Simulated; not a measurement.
Run this with the program's Python interface and show what comes out.

Script `yaml_run_bati2as2o.py`:
```python
import dft as az

INPUT = '''
crystal:
  lattice:
    - [4.064971, 0.0, 0.0]
    - [0.0, 4.064971, 0.0]
    - [0.0, 0.0, 7.367393]
  atoms:
    - { symbol: Ba, position: [0.5, 0.5, 0.5] }
    - { symbol: Ti, position: [0.0, 0.5, 0.0] }
    - { symbol: Ti, position: [0.5, 0.0, 0.0] }
    - { symbol: As, position: [0.0, 0.0, 0.243005] }
    - { symbol: As, position: [0.0, 0.0, 0.756995] }
    - { symbol: O, position: [0.5, 0.5, 0.0] }
kpoints:
  mp_grid: { grid: [6, 6, 3] }
hamiltonian:
  xc: lda
scf:
  occupations: { method: fermi_dirac, width: 0.15 }
basis:
  ecutwfc: 470
output:
  forces: true
  stress: true
'''

done = az.Session.from_yaml(INPUT).plan(threads=1).execute()
r = done.report

for key in ('converged', 'n_iterations', 'n_electrons', 'n_kpoints', 'n_pw', 'n_symmetry_ops', 'free_energy_ev', 'fermi_energy_ev'):
    print(f'{key:18s} {r[key]}')

print('forces (eV/A)')
for site, force in zip(done.lattice.sites, r['forces_ev_ang']):
    print(f'  {site.symbol:2s} {force[0]:9.4f} {force[1]:9.4f} {force[2]:9.4f}')

terms = r['components']
print({name: round(terms[name], 3) for name in ('e_kinetic', 'e_hartree', 'e_xc', 'e_local', 'e_nonlocal')})

print('doubts on the final state:', r['published_state_doubts'] or 'none')
print('warnings:', sorted({n['data']['kind'] for n in done.notices if n['data'].get('severity') in ('warning', 'doubt')}) or 'none')
```

Running `python yaml_run_bati2as2o.py` prints:
```text
converged          True
n_iterations       8
n_electrons        70.0
n_kpoints          20
n_pw               2795
n_symmetry_ops     16
free_energy_ev     -20790.451075643934
fermi_energy_ev    11.104853443807015
forces (eV/A)
  Ba    0.0000   -0.0000   -0.0000
  Ti    0.0000    0.0000    0.0000
  Ti   -0.0000   -0.0000   -0.0000
  As   -0.0000    0.0000   -0.3424
  As    0.0000    0.0000    0.3424
  O    -0.0000   -0.0000   -0.0000
{'e_kinetic': 1096.335, 'e_hartree': 3597.105, 'e_xc': -592.865, 'e_local': -7334.349, 'e_nonlocal': -1197.617}
doubts on the final state: none
warnings: none
```

Total energies depend on the potentials; only differences at equal settings carry meaning. A total without «per atom» is that of the cell as typed. No spin polarisation was allowed. The energy terms are those on the plane-wave grid, with the one-centre PAW part apart; the terms shown are only some of the summands, so they needn't add up to F. For a metal this k-point mesh is coarse: on a finer one energies can move by several to tens of meV an atom and pressures by half a GPa or more, differences at one mesh by less. The zero of the levels is a convention of the potentials, so an absolute Fermi energy is no work function. A Fermi-Dirac width this large means warm electrons, whose thermal share enters the free energy. At these settings the cell as given stands under about -7 GPa, so it isn't at this functional's equilibrium volume. The structure comes from a database of computed cells and needn't be a stable or known phase. Timing: 4.2 s on 1 thread of Intel(R) Xeon(R) 6975P-C (Granite Rapids), with other jobs on the host, peak memory 0.51 GiB.

(Lines on the test bed's own set-up are left out of the output.)
